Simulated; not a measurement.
# SnSe: further runs on the relaxed cell

The task, for SnSe: see how the gap depends on the functional.

Method: DFT PBE+D3(BJ), scalar-relativistic, plane waves, PAW, in the unnamed code.

2 further runs of the same task are left out: 2 set aside as unsound or not needed.

## Step 1: The starting structure

Symmetry: Fm-3m, No. 225, cubic system. Conventional cell: a = 5.978 Å, b = 5.978 Å, c = 5.978 Å, α = 90.00°, β = 90.00°, γ = 90.00°. Around Sn (site symmetry m-3m) lie 6 Se at 2.99 Å. Se (site symmetry m-3m) has 6 Sn at 2.99 Å as nearest neighbours.

Coordinates:

```
Sn Se
1.0
     0.00000    2.98877    2.98877
     2.98877    0.00000    2.98877
     2.98877    2.98877    0.00000
Sn Se
1 1
Direct
  0.00000 0.00000 0.00000
  0.50000 0.50000 0.50000
```

This cell was relaxed beforehand with the same method: volume 26.70 Å³/atom, gap on the mesh 0.52 eV.

## Step 2: The same geometry with HSE06

Contents of input.yaml:

```yaml
crystal:
  lattice:
    - [0.0, 2.9887688445, 2.9887688445]
    - [2.9887688445, 0.0, 2.9887688445]
    - [2.9887688445, 2.9887688445, 0.0]
  atoms:
    - { symbol: Sn, position: [0.0, 0.0, 0.0] }
    - { symbol: Se, position: [0.5, 0.5, 0.5] }
basis:
  ecutwfc: 420
kpoints:
  mp_grid: { grid: [6, 6, 6] }
  band_path:
    path:
      - [[0.0, 0.0, 0.0], [0.5, 0.0, 0.5], [0.625, 0.25, 0.625]]
      - [[0.375, 0.375, 0.75], [0.0, 0.0, 0.0], [0.5, 0.5, 0.5], [0.5, 0.25, 0.75], [0.5, 0.0, 0.5]]
    npoints: 4
hamiltonian:
  xc: hse06
scf:
  occupations: { method: gaussian, width: 0.02 }
output:
  forces: true
  stress: true
  eigenvalues: true
  populations: true
  dos: { projected: true, de: 0.02 }
  bader: false
```

Launch:

```console
dft run input.yaml --threads 2 --pin off --max-ram 5120MiB --backend cpu --events-out ev --progress --plain --runs-dir out
```

What it wrote:

```text
Warning: output.stress: scf.convergence.dr2_threshold = 1e-7 eV (the SCF's general default) is looser than the 2e-10 eV advised for a printed stress (1e-10 eV for each atom of the cell: 2). What an SCF threshold leaves in a stress goes as its square root, and in the free energy as the threshold itself, and one threshold admits the most on a small cell: of the crystals measured, under no hybrid functional and no lock of the moments, on runs that ended without the residual-converged pass, on stresses that held no estimate of that error, the worst erred by over 100 MPa in a component at 1e-7 eV an atom and by under 5 at 1e-10. Set scf.convergence.dr2_threshold to 2e-10 eV or tighter. The threshold is an SCF's pass mark: one that does not reach it within its budget of iterations ends unconverged, or closes short of it on a stop that the run arms, and scf.convergence.dr2_threshold's page says what that costs each kind of run
Warning: output.stress: scf.exx.energy_threshold = 1e-6 eV is looser than the 2e-8 eV advised for a stress under a hybrid functional (1e-8 eV for each atom of the cell: 2). Every SCF of the exchange loop can meet its threshold on dr2 while the loop round them stops early: no threshold on dr2 bounds what that leaves in the stress. Set scf.exx.energy_threshold to 2e-8 eV or tighter. The threshold is the loop's pass mark: a loop that does not reach it within its budget of cycles ends unconverged, and scf.exx.energy_threshold's page has the law
Warning: RAYON_NUM_THREADS=2 ignored (pool sized by the plan → 2); use --threads N
Engine: dft, aarch64-unknown-linux-gnu
Pseudopotentials: kind: paw
Pseudopotential: Sn, paw, valence charge 14, recommended cutoff 420 eV (normal), Sn.paw
Pseudopotential: Se, paw, valence charge 16, recommended cutoff 420 eV (normal), Se.paw
Functional definition: HSE06
  parameter a = 0.25
  parameter omega = 0.11/bohr
  exchange = pbe_x - a*pbe_x_sr(omega) + a*exact_x_sr(omega)
  correlation = pbe_c
Crystal: 2 atoms, lattice volume = 53.396 Å³
Basis set: ecut = 420 eV, 1037 PW (Γ), exchange–correlation on 60×60×60 points (8 copies of the dense FFT grid, shifted against one another)
Bands: 19, of which v1, the nominal top of the filled ones, is band 15 counted from 1 (14 counted from 0)
Symmetry: 48 space group operations
Space group: Fm-3m (ITA 225), of the structure as read, at distance tolerance 3.8e-5 Å
k-points: 16 of 216
Non-local potential: Sn, projectors of the file, l = 0: 2, l = 1: 2, l = 2: 2, l = 3: 2
Non-local potential: Se, projectors of the file, l = 0: 2, l = 1: 2, l = 2: 3, l = 3: 1
PAW form: soft (Blöchl's): semilocal exchange-correlation on the pseudo side does not see the compensation charge
PAW frozen core: Sn, regenerated for the run's functional, and the local potential with it (the file was generated under x = pbe(κ = 0.804, μ = 0.2195149727645171), c = pbe(β = 0.06672455060314922))
PAW frozen core: Se, regenerated for the run's functional, and the local potential with it (the file was generated under x = pbe(κ = 0.804, μ = 0.2195149727645171), c = pbe(β = 0.06672455060314922))
PAW one-centre angular grid: Sn, 590 points (default); XC on 64 Gauss nodes
PAW one-centre angular grid: Se, 590 points (default); XC on 64 Gauss nodes
Initial density: superposition of atomic densities (neutral atoms: chi_scale 0, normalization atom), corrected by the library's trained network
Initial wavefunctions: pseudopotential atomic-orbital guess
Functional: x = pbe(κ = 0.804, μ = 0.2195149727645171), c = pbe(β = 0.06672455060314922), warm-up for x = pbe(κ = 0.804, μ = 0.2195149727645171) + 0.25 (exact − pbe) at short range (hse, ω = 0.20786987370883472 Å⁻¹), c = pbe(β = 0.06672455060314922); HSE06 as pw.x's `hse` composes it (authors' and Libxc's form: `xc: wpbeh`)
SCF iter   1: F=—  HF=-11494.169708 eV  |F-HF|=—  |Δ(HF+E_count)|=         —  Δρ=1.04e-3  dr2=7.84e-4  ethr=1.77e-3  ⟨swp⟩=7.5  Hψ=1189  notcnv=0
preconditioner: auto → none  [insulator: Δε(μ)=0.678 eV  Ē_g=17.495 eV  σ=0.020 eV  W_gap=1.00  n_scr=14 (ndim 8)  ℏωp=22.7 eV  f_vac=0.015  D(μ)=0.00/eV (n_scr^D=0)]
SCF iter   2: F=—  HF=-11494.170065 eV  |F-HF|=—  |Δ(HF+E_count)|=   3.56e-4  Δρ=4.40e-4  dr2=1.19e-4  ethr=2.61e-6  ⟨swp⟩=4.2  Hψ=1044  notcnv=0
iter 3 solved again at ethr=3.94e-8 eV; its pass at ethr=3.95e-7 eV (dr2=1.18e-5 eV) is discarded
SCF iter   3: F=-11494.170076 eV  HF=-11494.170055 eV  |F-HF|=2.08e-5  |Δ(HF+E_count)|=   9.85e-6  Δρ=2.16e-4  dr2=1.13e-5  ethr=3.94e-8  ⟨swp⟩=2.4  Hψ=1183  notcnv=0
SCF 1 stopped early in 3 iterations: F = -11494.170076 eV  dr2 = 1.13e-5
Initial density: handed on by an earlier stage of this run
Initial wavefunctions: those handed on with the density
Functional: x = pbe(κ = 0.804, μ = 0.2195149727645171) + 0.25 (exact − pbe) at short range (hse, ω = 0.20786987370883472 Å⁻¹), c = pbe(β = 0.06672455060314922); HSE06 as pw.x's `hse` composes it (authors' and Libxc's form: `xc: wpbeh`)
Exchange kernel: α = 0.2500, screened, ω = 0.2079 Å⁻¹, Wigner–Seitz truncation, v(0) = 1046.8044 eV·Å³, q-mesh 6×6×6, nearest image of the exchange supercell L = 25.36 Å, pair-density grid 15×15×15, without the augmentation charges, whose exchange is taken in its separable form by FFT convolution over the k-point mesh (sized by the pseudopotential files, 24×24×24 at the most), smooth part of the exact exchange by density-matrix convolution
Frozen-core exchange: fock
SCF iter   1: F=—  HF=-11499.661737 eV  |F-HF|=—  |Δ(HF+E_count)|=         —  Δρ=4.78e-3  dr2=1.31e-2  ethr=3.77e-7  ⟨swp⟩=6.4  Hψ=1495  notcnv=0
preconditioner: auto → none  [insulator: Δε(μ)=0.525 eV  Ē_g=10.754 eV  σ=0.020 eV  W_gap=1.00  n_scr=14 (ndim 8)  ℏωp=16.1 eV  f_vac=0.014  D(μ)=0.00/eV (n_scr^D=0)]
SCF iter   2: F=—  HF=-11499.653640 eV  |F-HF|=—  |Δ(HF+E_count)|=   8.10e-3  Δρ=2.36e-3  dr2=3.06e-3  ethr=3.77e-7  ⟨swp⟩=4.8  Hψ=1074  notcnv=0
SCF iter   3: F=—  HF=-11499.653105 eV  |F-HF|=—  |Δ(HF+E_count)|=   5.35e-4  Δρ=7.60e-4  dr2=8.50e-4  ethr=3.77e-7  ⟨swp⟩=4.0  Hψ=815  notcnv=0
SCF iter   4: F=—  HF=-11499.658762 eV  |F-HF|=—  |Δ(HF+E_count)|=   5.66e-3  Δρ=6.64e-4  dr2=2.20e-4  ethr=3.77e-7  ⟨swp⟩=4.0  Hψ=1130  notcnv=0
SCF iter   5: F=—  HF=-11499.658678 eV  |F-HF|=—  |Δ(HF+E_count)|=   8.40e-5  Δρ=8.18e-5  dr2=9.81e-6  ethr=3.77e-7  ⟨swp⟩=3.1  Hψ=755  notcnv=0
SCF iter   6: F=-11499.658742 eV  HF=-11499.658743 eV  |F-HF|=8.62e-7  |Δ(HF+E_count)|=   6.47e-5  Δρ=6.67e-5  dr2=2.13e-6  ethr=6.84e-9  ⟨swp⟩=4.1  Hψ=1000  notcnv=0
SCF 2 stopped early in 6 iterations: F = -11499.658742 eV  dr2 = 2.13e-6
hybrid outer 1: dexx = +6.440e-3 eV, tail = 7.82e-5 eV
Exchange kernel: α = 0.2500, screened, ω = 0.2079 Å⁻¹, Wigner–Seitz truncation, v(0) = 1046.8044 eV·Å³, q-mesh 6×6×6, nearest image of the exchange supercell L = 25.36 Å, pair-density grid 15×15×15, without the augmentation charges, whose exchange is taken in its separable form by FFT convolution over the k-point mesh (sized by the pseudopotential files, 24×24×24 at the most), smooth part of the exact exchange by density-matrix convolution
Frozen-core exchange: fock
SCF iter   1: F=—  HF=-11499.658681 eV  |F-HF|=—  |Δ(HF+E_count)|=         —  Δρ=4.45e-5  dr2=5.28e-7  ethr=1.30e-6  ⟨swp⟩=2.9  Hψ=626  notcnv=0
preconditioner: auto → none  [insulator: Δε(μ)=0.510 eV  Ē_g=10.735 eV  σ=0.020 eV  W_gap=1.00  n_scr=14 (ndim 8)  ℏωp=16.1 eV  f_vac=0.012  D(μ)=0.00/eV (n_scr^D=0)]
SCF iter   2: F=—  HF=-11499.658682 eV  |F-HF|=—  |Δ(HF+E_count)|=   1.53e-6  Δρ=2.37e-5  dr2=2.18e-7  ethr=1.44e-9  ⟨swp⟩=4.1  Hψ=1055  notcnv=0
SCF iter   3: F=—  HF=-11499.658682 eV  |F-HF|=—  |Δ(HF+E_count)|=   2.46e-9  Δρ=1.16e-5  dr2=1.22e-7  ethr=4.06e-10  ⟨swp⟩=2.0  Hψ=544  notcnv=0
SCF iter   4: F=—  HF=-11499.658683 eV  |F-HF|=—  |Δ(HF+E_count)|=   5.58e-7  Δρ=7.60e-6  dr2=4.22e-8  ethr=8.79e-11  ⟨swp⟩=4.1  Hψ=1082  notcnv=0
SCF iter   5: F=-11499.658683 eV  HF=-11499.658683 eV  |F-HF|=8.88e-10  |Δ(HF+E_count)|=   1.37e-8  Δρ=9.15e-7  dr2=1.23e-9  ethr=8.79e-11  ⟨swp⟩=3.0  Hψ=600  notcnv=0
SCF 3 converged in 5 iterations: F = -11499.658683 eV  dr2 = 1.23e-9
  Residual-converged pass: ⟨swp⟩=3.0  Hψ=598  notcnv=0  max |occ|·‖R‖ = 2.3e-6 eV (tolerance 2.4e-6 eV)  dr2=1.21e-9  dr2_onsite=1.49e-9  max |Δocc| = 7.3e-80
hybrid outer 2: dexx = +5.223e-7 eV, tail = 2.06e-8 eV, Δε = 3.36e-3 eV (about 1.13e-4 eV left of the loop's levels)
NSCF: frozen V_eff on 26 k-points
hybrid SCF converged: 2 outer / 11 inner (+3 warm-up), last move |dexx| = 5.22e-7 eV, tail = 2.06e-8 eV
Stability not checked: this state was not tested for a lower state beside it, because the functional holds exact exchange (a hybrid, or Hartree-Fock), whose exchange loop this test does not read (fock_operator; see scf.lower_state_search)
Free energy (F): -11499.658683 eV
Frozen-core exchange: fock
Harris-Foulkes:  -11499.658683 eV  (|F-HF|=8.88e-10)
Internal energy: -11499.658683 eV  (E = F + TS)
E sigma→0 (E₀):  -11499.658683 eV
Fermi energy:    9.728271 eV
--- Per-component energies (eV) ---
  E_band       = -543.808806
  E_kinetic    = 302.037644
  E_local      = -3286.909903  (includes V_loc(G=0)·N_el)
  E_nonlocal   = -630.100662
  E_hartree    = 1736.094199
  E_xc         = -384.989501
  E_vxc        = -156.205076  (∫ρ·V_xc dr)
  E_exx        = -104.292853  (= α·E_x^exact, valence–valence)
  E_paw        = -6046.544780  (= ΣΔE_a)
  E_vpaw       = -36.234524  (= ΣTr[D̂ρ^β])
  E_aug_tail   = -0.000631  (compensation charges beyond the density's cutoff)
  E_ewald      = -3084.140092
  E_core_change = -0.812107  (= ΣΔE_core)
  E_smearing   = -0.000000  (= −TS)
  E_closure    = 0.000001  (closes the sum)
  Σ components = -11499.658683   (vs F -11499.658683, Δ=0.00e0)
--- Forces (eV/Å), atoms counted from 1 ---
  atom   1  Sn    -0.00000000     0.00000000     0.00000000
  atom   2  Se    -0.00000000     0.00000000     0.00000000
  max |Σ_I F_I| component: 9.07e-30 eV/Å
--- Stress (GPa, compression-positive) ---
        0.531751       0.000000       0.000000
        0.000000       0.531751       0.000000
        0.000000      -0.000000       0.531751
  P = ⅓ Tr σ = 0.5318 GPa (5.318 kbar)
--- Band table (eV; the first three rows and the last of 16) ---
  k-point 0: bands = ["-42.5607", "-42.5607", "-42.5566", "-42.5566", "-42.5566", "-14.6887", "-14.6887", "-14.6798", "-14.6798", "-14.6798", "-6.3670", "3.8686", "6.5498", "6.5498", "6.5498", "14.3085", "14.3085", "14.3085", "15.5932"]
  k-point 1: bands = ["-42.5607", "-42.5607", "-42.5566", "-42.5566", "-42.5566", "-14.6908", "-14.6908", "-14.6792", "-14.6770", "-14.6770", "-6.1442", "2.6251", "6.5897", "6.5897", "7.5521", "12.7850", "12.9817", "12.9817", "15.6378"]
  k-point 2: bands = ["-42.5606", "-42.5606", "-42.5566", "-42.5566", "-42.5566", "-14.6959", "-14.6959", "-14.6782", "-14.6704", "-14.6704", "-5.6053", "0.8916", "6.7147", "6.7147", "8.7308", "11.0127", "11.4162", "11.4162", "16.5960"]
  k-point 15: bands = ["-42.5607", "-42.5606", "-42.5566", "-42.5565", "-42.5565", "-14.7166", "-14.6864", "-14.6807", "-14.6675", "-14.6607", "-4.8963", "1.6865", "3.2443", "4.2501", "7.1746", "12.3814", "13.6799", "15.4291", "16.2195"]
--- Löwdin populations: 2 sites ---
  site symbol       q [e]
     0     Sn     13.5896
     1     Se     16.3465
  spilling = 0.002130 (of n_electrons = 30.000000)
```

Wall time 3 min (2 threads of Arm Neoverse V2, shared host); peak memory 1.8 GiB.

Site by site:

| atom | Löwdin electrons |
| --- | --- |
| Sn1 | 13.59 |
| Se2 | 16.35 |

bands.tsv at the labelled points (eV, zero at the valence-band top; the bands nearest the gap):

```
point  band 12  band 13  band 14  band 15  band 16  band 17  band 18  band 19
    Γ    -5.61    -2.92    -2.92    -2.92     4.83     4.83     4.83     6.12
    X    -6.84    -6.64    -4.56    -4.56     3.05     6.00     6.00     6.68
    U    -8.13    -6.17    -4.01    -3.05     3.52     3.97     5.62     5.92
    K    -8.13    -6.17    -4.01    -3.05     3.52     3.97     5.62     5.92
    Γ    -5.61    -2.92    -2.92    -2.92     4.83     4.83     4.83     6.12
    L    -9.38    -2.67    -2.67     0.00     0.51     1.32     1.32     8.74
    W    -7.99    -5.76    -5.76    -1.24     1.65     5.16     5.16     7.82
    X    -6.84    -6.64    -4.56    -4.56     3.05     6.00     6.00     6.68
```

Highest filled and lowest empty level along the path:

```
distance (1/Å)  highest filled (eV)  lowest empty (eV)
          0.00                -2.92               4.83
          1.05                -4.56               3.05
          1.42                -3.05               3.52
          2.26                -1.88               3.14
          3.22                -0.51               1.19
          4.01                -1.24               1.49
          4.59                -4.09               3.24
```

Counts of states by energy window (eV from the valence-band top), total and by projection:

```csv
from,to,total,Sn 5s,Sn 5p,Se 4p
-8,-7,0.54,0.33,0.02,0.14
-7,-6,0.12,0.04,0.02,0.04
-6,-5,0.65,0.02,0.24,0.39
-5,-4,1.40,0.03,0.40,0.94
-4,-3,1.69,0.06,0.32,1.29
-3,-2,0.82,0.10,0.13,0.58
-2,-1,1.14,0.29,0.22,0.59
-1,0,0.24,0.05,0.07,0.09
0,1,0.02,0.01,0.01,0.01
1,2,1.17,0.04,0.79,0.18
2,3,1.28,0.02,0.91,0.17
3,4,1.40,0.02,0.85,0.27
```

The solved bands begin to run out at 5.0 eV, so nothing above is shown.

A further 23 or so states lie below the table's range.

[end of part 1 of 2]
